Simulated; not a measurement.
# H₆O₄SiTi: one molecule under many settings, part 2 of 2

Gaussian basis; the settings change from run to run.

**6. revPBE0/def2-TZVP**

This run has high accuracy.

File in.yaml:

```yaml
crystal:
  periodic: [false, false, false]
  atoms:
    - {symbol: O, position_ang: [-1.764294, -1.468106, -0.332013]}
    - {symbol: Ti, position_ang: [-0.596315, -0.484183, 0.612993]}
    - {symbol: O, position_ang: [0.335851, -1.558607, 1.709308]}
    - {symbol: O, position_ang: [-1.495597, 0.724193, 1.590626]}
    - {symbol: O, position_ang: [0.529845, 0.360698, -0.507592]}
    - {symbol: Si, position_ang: [1.520322, 1.169096, -1.519693]}
    - {symbol: H, position_ang: [-2.719583, -1.425940, -0.387020]}
    - {symbol: H, position_ang: [0.303800, -2.507462, 1.835395]}
    - {symbol: H, position_ang: [-1.523831, 0.872905, 2.536314]}
    - {symbol: H, position_ang: [1.343434, 2.635021, -1.341302]}
    - {symbol: H, position_ang: [1.207360, 0.812144, -2.929196]}
    - {symbol: H, position_ang: [2.936107, 0.815043, -1.233821]}
basis:
  gaussian: {orbitals: def2-TZVP}
hamiltonian: {xc: {name: revPBE0}}
accuracy: high
output: {forces: true}
```

Run with:

```bash
$ dft run in.yaml --threads 4 --pin off --events-out ev --progress --plain --max-ram 11315MiB
```

The program printed, cut to the lines that bear on the results:

```text
Functional definition: revPBE0
  name "revPBE0"
  cite "Zhang & Yang, Phys. Rev. Lett. 80, 890 (1998) doi:10.1103/PhysRevLett.80.890"
  cite "Adamo & Barone, J. Chem. Phys. 110, 6158 (1999) doi:10.1063/1.478522"
  cite "Perdew, Burke & Ernzerhof, Phys. Rev. Lett. 77, 3865 (1996) doi:10.1103/PhysRevLett.77.3865"
[...]
4416 factors; integrals over basis functions are off by at most 5.5e-8 eV
[...]
mean field -39280.86320712 eV, -1443.5450973363 hartree, gradient 3.3e-8 eV, S^2 0.000000; 0 other end points of the search recorded, 0 dependent functions left out
[...]
reference -39280.86321260 eV, -1443.5450975375 hartree; 37, 37 occupied and 205, 205 virtual orbitals, 4416 factors
Total energy: -39280.86321260 eV, -1443.5450975375 hartree
Atom 0 at    -1.764294    -1.468106    -0.332013 Å, force    -0.127171    -0.117097    -0.109998 eV/Å
[...]
Atom 2 at     0.335851    -1.558607     1.709308 Å, force     0.110454    -0.113578     0.128447 eV/Å
Atom 3 at    -1.495597     0.724193     1.590626 Å, force    -0.106524     0.140843     0.102855 eV/Å
Atom 4 at     0.529845     0.360698    -0.507592 Å, force     0.033949     0.021818    -0.032932 eV/Å
Atom 5 at     1.520322     1.169096    -1.519693 Å, force     0.073151     0.058603    -0.074607 eV/Å
Atom 6 at    -2.719583    -1.425940    -0.387020 Å, force    -0.004059     0.003190     0.002727 eV/Å
Atom 7 at     0.303800    -2.507462     1.835395 Å, force    -0.003656    -0.006951    -0.002227 eV/Å
Atom 8 at    -1.523831     0.872905     2.536314 Å, force     0.002314    -0.003249     0.006810 eV/Å
Atom 9 at     1.343434     2.635021    -1.341302 Å, force     0.003041     0.028005    -0.003760 eV/Å
Atom 10 at     1.207360     0.812144    -2.929196 Å, force     0.001232    -0.000025    -0.026673 eV/Å
Atom 11 at     2.936107     0.815043    -1.233821 Å, force     0.029026    -0.001868    -0.002263 eV/Å
Dipole moment:    -0.327121    -0.240682     0.326245 e Å
```

It took 15 s on 4 threads of Intel Xeon 6975P-C, shared host; peak memory 1.8 GiB.

Largest force 0.205 eV/Å, dipole 2.50 D.

**7. PBE0/cc-pVTZ**

Edit in.yaml of step 6 so:

```diff
@@ -16,5 +16,3 @@
 basis:
-  gaussian: {orbitals: def2-TZVP}
-hamiltonian: {xc: {name: revPBE0}}
-accuracy: high
-output: {forces: true}
+  gaussian: {orbitals: cc-pVTZ}
+hamiltonian: {xc: {name: PBE0}}
```

Launched as before.

The program printed:

```text
Functional definition: PBE0
  name "PBE0"
  cite "Adamo & Barone, J. Chem. Phys. 110, 6158 (1999) doi:10.1063/1.478522"
  cite "Perdew, Burke & Ernzerhof, Phys. Rev. Lett. 77, 3865 (1996) doi:10.1103/PhysRevLett.77.3865"
  parent pbe
  parameter a = 0.25
  parameter kappa = 0.804
  parameter beta = 0.06672455060314922
  exchange = (1 - a)*pbe_x(kappa = kappa, mu = beta*pi^2/3) + a*exact_x
  correlation = pbe_c(beta = beta)
1901 factors; their error is unknown
mean field evaluation 1: about -39252.8605 eV, gradient 1.1e2 eV
mean field evaluation 2: about -39026.2375 eV, gradient 4.4e2 eV
mean field evaluation 4: about -39270.5069 eV, gradient 3.1e1 eV
mean field evaluation 8: about -39272.1642 eV, gradient 3.1e-1 eV
mean field evaluation 16: about -39272.3363 eV, gradient 3.9e-4 eV
mean field -39272.33626067 eV, -1443.2317378341 hartree, gradient 6.4e-5 eV, S^2 0.000000; 0 other end points of the search recorded, 0 dependent functions left out
reference -39272.33632580 eV, -1443.2317402274 hartree; 37, 37 occupied and 269, 269 virtual orbitals, 1901 factors
Total energy: -39272.33632580 eV, -1443.2317402274 hartree
```

It took 3.7 s on 4 threads of Intel Xeon 6975P-C, shared host; peak memory 0.84 GiB.

**8. wB97M-V/cc-pVTZ**

This run has multiplicity 3, coordinates scaled by 0.96, the search for lower states set to off.

File in.yaml:

```yaml
crystal:
  periodic: [false, false, false]
  atoms:
    - {symbol: O, position_ang: [-1.693722, -1.409382, -0.318733]}
    - {symbol: Ti, position_ang: [-0.572462, -0.464816, 0.588473]}
    - {symbol: O, position_ang: [0.322417, -1.496263, 1.640936]}
    - {symbol: O, position_ang: [-1.435773, 0.695225, 1.527001]}
    - {symbol: O, position_ang: [0.508651, 0.346270, -0.487288]}
    - {symbol: Si, position_ang: [1.459509, 1.122332, -1.458905]}
    - {symbol: H, position_ang: [-2.610799, -1.368903, -0.371539]}
    - {symbol: H, position_ang: [0.291648, -2.407163, 1.761979]}
    - {symbol: H, position_ang: [-1.462877, 0.837989, 2.434862]}
    - {symbol: H, position_ang: [1.289697, 2.529620, -1.287650]}
    - {symbol: H, position_ang: [1.159065, 0.779659, -2.812028]}
    - {symbol: H, position_ang: [2.818662, 0.782441, -1.184468]}
basis:
  gaussian: {orbitals: cc-pVTZ}
magnetization: {spin_polarized: true, initial_magnetization: 2}
hamiltonian: {xc: {name: wB97M-V}}
scf: {lower_state_search: off}
```

Launched as before.

The program printed, cut to the lines that bear on the results:

```text
Functional definition: wB97M-V
  name "wB97M-V"
  cite "Mardirossian & Head-Gordon, J. Chem. Phys. 144, 214110 (2016) doi:10.1063/1.4952647"
  cite "Becke, J. Chem. Phys. 107, 8554 (1997) doi:10.1063/1.475007"
  cite "Vydrov & Van Voorhis, J. Chem. Phys. 133, 244103 (2010) doi:10.1063/1.3521275"
  # Of w^i u^j: cxij and so on, Table III.
[...]
  gx(w, u) = 1 - cx + cx01*u + cx10*w
  gss(w, u) = css00 + css04*u^4 + css10*w + css20*w^2 + css43*w^4*u^3
  gos(w, u) = cos00 + cos10*w + (cos20 + cos21*u)*w^2 + (cos60 + cos61*u)*w^6
[...]
      + integral(e_c_pw_mod_opposite_spin*gos(b97_w_opposite, b97_u_opposite)) + vv10(b, c)
[...]
1870 factors; their error is unknown
381 factors; integrals over basis functions are off by at most 2.0e-5 eV
[...]
mean field -39277.60942960 eV, -1443.4255232179 hartree, gradient 2.5e-6 eV, S^2 2.011943; 0 other end points of the search recorded, 0 dependent functions left out
reference -39277.60953024 eV, -1443.4255269164 hartree; 38, 36 occupied and 268, 270 virtual orbitals, 1870 factors
Total energy: -39277.60953024 eV, -1443.4255269164 hartree
Checks for a lower state left out: stability, starts, cluster_reference, orbital_swaps, neighbouring_geometries, increment
```

Wall time 2.7 min (4 threads of Intel Xeon 6975P-C, shared host); peak memory 2.9 GiB.

⟨S²⟩ 2.012.

**9. wB97X-V/def2-SVP**

Set apart from the defaults: high accuracy.

File in.yaml:

```yaml
crystal:
  periodic: [false, false, false]
  atoms:
    - {symbol: O, position_ang: [-1.764294, -1.468106, -0.332013]}
    - {symbol: Ti, position_ang: [-0.596315, -0.484183, 0.612993]}
    - {symbol: O, position_ang: [0.335851, -1.558607, 1.709308]}
    - {symbol: O, position_ang: [-1.495597, 0.724193, 1.590626]}
    - {symbol: O, position_ang: [0.529845, 0.360698, -0.507592]}
    - {symbol: Si, position_ang: [1.520322, 1.169096, -1.519693]}
    - {symbol: H, position_ang: [-2.719583, -1.425940, -0.387020]}
    - {symbol: H, position_ang: [0.303800, -2.507462, 1.835395]}
    - {symbol: H, position_ang: [-1.523831, 0.872905, 2.536314]}
    - {symbol: H, position_ang: [1.343434, 2.635021, -1.341302]}
    - {symbol: H, position_ang: [1.207360, 0.812144, -2.929196]}
    - {symbol: H, position_ang: [2.936107, 0.815043, -1.233821]}
basis:
  gaussian: {orbitals: def2-SVP}
hamiltonian: {xc: {name: wB97X-V}}
accuracy: high
output: {forces: true}
```

Same command.

The program printed, cut to the lines that bear on the results:

```text
Functional definition: wB97X-V
  name "wB97X-V"
  cite "Mardirossian & Head-Gordon, Phys. Chem. Chem. Phys. 16, 9904 (2014) doi:10.1039/C3CP54374A"
  cite "Becke, J. Chem. Phys. 107, 8554 (1997) doi:10.1063/1.475007"
  cite "Vydrov & Van Voorhis, J. Chem. Phys. 133, 244103 (2010) doi:10.1063/1.3521275"
[...]
      + integral(e_c_pw_opposite_spin*poly(b97_u_opposite, cos0, cos1)) + vv10(b, c)
3082 factors; integrals over basis functions are off by at most 3.9e-9 eV
510 factors; integrals over basis functions are off by at most 2.0e-9 eV
[...]
mean field -39266.09675727 eV, -1443.0024403132 hartree, gradient 4.7e-8 eV, S^2 0.000000; 0 other end points of the search recorded, 0 dependent functions left out
[...]
reference -39266.09675684 eV, -1443.0024402975 hartree; 37, 37 occupied and 98, 98 virtual orbitals, 3082 factors
Total energy: -39266.09675684 eV, -1443.0024402975 hartree
[...]
Atom 2 at     0.335851    -1.558607     1.709308 Å, force    -0.290876     0.608578    -0.338457 eV/Å
Atom 3 at    -1.495597     0.724193     1.590626 Å, force     0.249021    -0.423913    -0.572427 eV/Å
Atom 4 at     0.529845     0.360698    -0.507592 Å, force    -0.709189    -0.563852     0.718093 eV/Å
Atom 5 at     1.520322     1.169096    -1.519693 Å, force     0.427165     0.344022    -0.435096 eV/Å
Atom 6 at    -2.719583    -1.425940    -0.387020 Å, force    -0.297726     0.020399    -0.022633 eV/Å
Atom 7 at     0.303800    -2.507462     1.835395 Å, force    -0.005646    -0.300471     0.031265 eV/Å
Atom 8 at    -1.523831     0.872905     2.536314 Å, force    -0.000425     0.050135     0.297655 eV/Å
Atom 9 at     1.343434     2.635021    -1.341302 Å, force     0.013412     0.123646    -0.014392 eV/Å
Atom 10 at     1.207360     0.812144    -2.929196 Å, force     0.004985    -0.002007    -0.122909 eV/Å
Atom 11 at     2.936107     0.815043    -1.233821 Å, force     0.125084    -0.003476    -0.008642 eV/Å
Dipole moment:    -0.354062    -0.259367     0.352563 e Å
```

It took 27 s on 4 threads of Intel Xeon 6975P-C, shared host; peak memory 1.1 GiB.

Largest force 1.156 eV/Å, dipole 2.70 D.

**10. r2SCAN50/x2c-TZVPPall**

Set apart from the defaults: coordinates scaled by 0.92, D3(BJ) with three-body dispersion.

File in.yaml:

```yaml
crystal:
  periodic: [false, false, false]
  atoms:
    - {symbol: O, position_ang: [-1.623151, -1.350658, -0.305452]}
    - {symbol: Ti, position_ang: [-0.548609, -0.445449, 0.563954]}
    - {symbol: O, position_ang: [0.308983, -1.433919, 1.572563]}
    - {symbol: O, position_ang: [-1.375949, 0.666257, 1.463376]}
    - {symbol: O, position_ang: [0.487457, 0.331842, -0.466984]}
    - {symbol: Si, position_ang: [1.398696, 1.075569, -1.398117]}
    - {symbol: H, position_ang: [-2.502016, -1.311865, -0.356058]}
    - {symbol: H, position_ang: [0.279496, -2.306865, 1.688564]}
    - {symbol: H, position_ang: [-1.401924, 0.803073, 2.333409]}
    - {symbol: H, position_ang: [1.235960, 2.424219, -1.233998]}
    - {symbol: H, position_ang: [1.110771, 0.747173, -2.694860]}
    - {symbol: H, position_ang: [2.701218, 0.749839, -1.135116]}
basis:
  gaussian: {orbitals: x2c-TZVPPall}
hamiltonian: {xc: {name: r2SCAN50}, dispersion: d3bjatm}
```

Same command.

The program printed, cut to the lines that bear on the results:

```text
Functional definition: r2SCAN50
  name "r2SCAN50"
  cite "Bursch, Neugebauer, Ehlert & Grimme, J. Chem. Phys. 156, 134105 (2022) doi:10.1063/5.0086040"
  cite "Furness, Kaplan, Ning, Perdew & Sun, J. Phys. Chem. Lett. 11, 8208 (2020) doi:10.1021/acs.jpclett.0c02405"
  cite "Furness, Kaplan, Ning, Perdew & Sun, J. Phys. Chem. Lett. 11, 9248 (2020) doi:10.1021/acs.jpclett.0c03077"
  parent r2scan
[...]
1938 factors; their error is unknown
[...]
mean field -39418.19537379 eV, -1448.5919613742 hartree, gradient 3.7e-5 eV, S^2 0.000000; 0 other end points of the search recorded, 0 dependent functions left out
reference -39418.19538428 eV, -1448.5919617597 hartree; 37, 37 occupied and 277, 277 virtual orbitals, 1938 factors
Total energy: -39418.29969473 eV, -1448.5957950981 hartree
Relativity: scalar
```

Run time: 6 s. Hardware: 4 threads of Intel Xeon 6975P-C, shared host; peak memory 0.93 GiB.

**11. The runs in one table**

```csv
level,charge,multiplicity,geometry,functions,energy (eV),time
wPBEh/def2-TZVPP,-1,2,relaxed,314,-39273.699,98 s
r2SCAN50/pcseg-2,0,1,relaxed,294,-39279.934,6.5 s
PBEsol/cc-pVTZ-DK,1,2,shaken,306,-39332.123,36 s
BLYP/aug-cc-pVDZ,0,1,relaxed,232,-39287.138,3.1 s
revPBE0/def2-TZVP,0,1,relaxed,242,-39280.863,15 s
PBE0/cc-pVTZ,0,1,relaxed,306,-39272.336,3.7 s
wB97M-V/cc-pVTZ,0,3,scaled,306,-39277.610,2.7 min
wB97X-V/def2-SVP,0,1,relaxed,135,-39266.097,27 s
r2SCAN50/x2c-TZVPPall,0,1,scaled,314,-39418.300,6 s
```

**12. Summary of results**

This closing draws on all 2 parts.

| quantity | value |
| --- | --- |
| runs | 9 |
| quickest | BLYP/aug-cc-pVDZ, 3.1 s |
| slowest | wB97M-V/cc-pVTZ, 2.7 min |
| spread of total energies, same state and geometry | 21.0 eV |
| dipole, same state and geometry | 2.22 to 2.70 D |

What this shows: wB97M-V/cc-pVTZ took 53 times as long as BLYP/aug-cc-pVDZ. The jobs differ in tasks and options as well as level. The totals spread over 21 eV; they can't be compared across methods or bases. At the PBE0-D4/def2-TZVP geometry and in the same state, the sound runs without point charges leave forces up to 1.80 eV/Å (BLYP/aug-cc-pVDZ). At that geometry and state the dipole changes by 22 % between the lowest and highest value.
